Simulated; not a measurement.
Molecular dynamics of Li$_{4}$H$_{3}$BrO$_{3}$

Input:

```yaml
crystal:
  lattice:
    - [5.540693, 0.0, 0.0]
    - [0.0, 7.730563, 0.0]
    - [-0.464701, 0.0, 6.608364]
  atoms:
    - { symbol: Li, position: [0.922436, 0.75, 0.080903] }
    - { symbol: Li, position: [0.649217, 0.478375, 0.867758] }
    - { symbol: Li, position: [0.649217, 0.021625, 0.867758] }
    - { symbol: Li, position: [0.598098, 0.75, 0.306751] }
    - { symbol: Li, position: [0.401902, 0.25, 0.693249] }
    - { symbol: Li, position: [0.350783, 0.978375, 0.132242] }
    - { symbol: Li, position: [0.350783, 0.521625, 0.132242] }
    - { symbol: Li, position: [0.077564, 0.25, 0.919097] }
    - { symbol: H, position: [0.798863, 0.471548, 0.22353] }
    - { symbol: H, position: [0.798863, 0.028452, 0.22353] }
    - { symbol: H, position: [0.824638, 0.25, 0.641022] }
    - { symbol: H, position: [0.175362, 0.75, 0.358978] }
    - { symbol: H, position: [0.201137, 0.971548, 0.77647] }
    - { symbol: H, position: [0.201137, 0.528452, 0.77647] }
    - { symbol: Br, position: [0.827647, 0.75, 0.668361] }
    - { symbol: Br, position: [0.172353, 0.25, 0.331639] }
    - { symbol: O, position: [0.706747, 0.941974, 0.145374] }
    - { symbol: O, position: [0.706747, 0.558026, 0.145374] }
    - { symbol: O, position: [0.753361, 0.25, 0.772779] }
    - { symbol: O, position: [0.246639, 0.75, 0.227221] }
    - { symbol: O, position: [0.293253, 0.441974, 0.854626] }
    - { symbol: O, position: [0.293253, 0.058026, 0.854626] }
basis:
  ecutwfc: 420.0
kpoints:
  mp_grid: { grid: [2, 1, 2] }
hamiltonian:
  xc: pbe
scf:
  occupations: { method: fermi_dirac, width: 0.05 }
  lower_state_search: "off"
md:
  timestep: 0.5
  n_steps: 160
  ensemble: nvt_nose_hoover
  temperature: 500.0
  initial_velocities: maxwell_boltzmann
  seed: 580081
  nose_hoover: { tau: 50.0, chain_length: 1 }
```

Command:

```bash
$ dft run input.yaml --threads 1 --pin off --max-ram 3072MiB --backend cpu --events-out ev --progress --plain --runs-dir out
```

It starts from an unrelaxed structure (largest force component 0.37 eV/Å).

Output, in part (step lines):

```
md step     0: t =     0.00 fs  T =   500.0 K  F+E_penalty+E_count = -10723.51718602 eV  E_kin = 1.357230 eV  conserved = -10722.15995603 eV  (8 SCF iters)
md step     1: t =     0.50 fs  T =   492.7 K  F+E_penalty+E_count = -10723.49689378 eV  E_kin = 1.337425 eV  conserved = -10722.15946900 eV  (7 SCF iters)
md step     2: t =     1.00 fs  T =   472.2 K  F+E_penalty+E_count = -10723.43952051 eV  E_kin = 1.281688 eV  conserved = -10722.15783769 eV  (7 SCF iters)
md step     3: t =     1.50 fs  T =   447.5 K  F+E_penalty+E_count = -10723.37037255 eV  E_kin = 1.214608 eV  conserved = -10722.15578912 eV  (7 SCF iters)
md step     4: t =     2.00 fs  T =   429.6 K  F+E_penalty+E_count = -10723.32054564 eV  E_kin = 1.166066 eV  conserved = -10722.15454638 eV  (7 SCF iters)
md step     5: t =     2.50 fs  T =   425.1 K  F+E_penalty+E_count = -10723.30871269 eV  E_kin = 1.153907 eV  conserved = -10722.15494640 eV  (4 SCF iters)
md step     6: t =     3.00 fs  T =   432.0 K  F+E_penalty+E_count = -10723.32900191 eV  E_kin = 1.172602 eV  conserved = -10722.15664911 eV  (4 SCF iters)
md step     7: t =     3.50 fs  T =   441.3 K  F+E_penalty+E_count = -10723.35585485 eV  E_kin = 1.197778 eV  conserved = -10722.15846810 eV  (4 SCF iters)
[... lines left out ...]
md step   160: t =    80.00 fs  T =   406.4 K  F+E_penalty+E_count = -10722.37501811 eV  E_kin = 1.103066 eV  conserved = -10722.15267119 eV  (7 SCF iters)
```

The steps, from the saved trajectory:

| time (fs) | T (K) | potential energy less start (eV) | conserved less start (meV/atom) |
| --- | --- | --- | --- |
| 0.0 | 500 | 0.000 | 0.00 |
| 2.5 | 425 | 0.208 | 0.23 |
| 5.0 | 407 | 0.254 | 0.07 |
| 7.5 | 304 | 0.539 | 0.20 |
| 10.0 | 270 | 0.632 | 0.09 |
| 12.5 | 220 | 0.771 | 0.11 |
| 15.0 | 186 | 0.871 | 0.19 |
| 17.5 | 227 | 0.764 | 0.09 |
| 20.0 | 223 | 0.787 | 0.23 |
| 22.5 | 311 | 0.555 | 0.02 |
| 25.0 | 278 | 0.665 | 0.24 |
| 27.5 | 362 | 0.451 | 0.02 |
| 30.0 | 306 | 0.629 | 0.24 |
| 32.5 | 322 | 0.603 | 0.09 |
| 35.0 | 257 | 0.803 | 0.21 |
| 37.5 | 262 | 0.810 | 0.10 |
| 40.0 | 234 | 0.906 | 0.13 |
| 42.5 | 219 | 0.969 | 0.20 |
| 45.0 | 264 | 0.868 | 0.12 |
| 47.5 | 272 | 0.879 | 0.24 |
| 50.0 | 363 | 0.663 | 0.04 |
| 52.5 | 331 | 0.795 | 0.27 |
| 55.0 | 422 | 0.587 | 0.05 |
| 57.5 | 361 | 0.807 | 0.28 |
| 60.0 | 374 | 0.817 | 0.11 |
| 62.5 | 298 | 1.067 | 0.25 |
| 65.0 | 309 | 1.080 | 0.14 |
| 67.5 | 284 | 1.186 | 0.19 |
| 70.0 | 287 | 1.225 | 0.25 |
| 72.5 | 344 | 1.112 | 0.16 |
| 75.0 | 378 | 1.082 | 0.25 |
| 77.5 | 456 | 0.930 | 0.09 |
| 80.0 | 406 | 1.142 | 0.33 |

All steps were run. The conserved energy stayed within 0.33 meV per atom of its start (net change 0.33 meV per atom), so the integration is sound. The mean temperature of the second half is 34 % below the set value. A run of 0.08 ps of so small a system gives no equilibrium averages. Limits of this set-up: coarse k mesh.

Mean squared displacements from the first frame to the last, about the centre of mass: Li 0.10 Å², H 0.14 Å², Br 0.09 Å², O 0.08 Å².

Last frame:

```xyz
22
Lattice="5.5407 0.0000 0.0000 0.0000 7.7306 0.0000 -0.4647 0.0000 6.6084" Properties=species:S:1:pos:R:3
Li 5.302 5.539 0.363
Li 3.224 3.410 5.616
Li 3.017 -0.023 5.695
Li 3.396 5.849 1.932
Li 1.739 1.628 4.636
Li 2.050 7.571 0.942
Li 2.068 4.061 1.017
Li -0.175 1.608 6.315
H 4.633 3.609 1.257
H 4.649 0.128 1.592
H 4.359 1.535 4.362
H 1.164 5.639 2.338
H 0.506 7.365 5.409
H 0.787 3.917 5.359
Br 4.281 5.804 4.174
Br 0.709 2.190 2.383
O 4.021 7.325 0.992
O 4.065 4.300 0.749
O 3.683 1.647 5.160
O 1.519 5.772 1.468
O 1.122 3.148 5.884
O 1.056 0.301 5.763
```

Time of the run: 6.8 min on 1 thread of AMD EPYC 7R43 64-Core Processor (Zen 3) (shared host), peak memory 0.54 GiB.
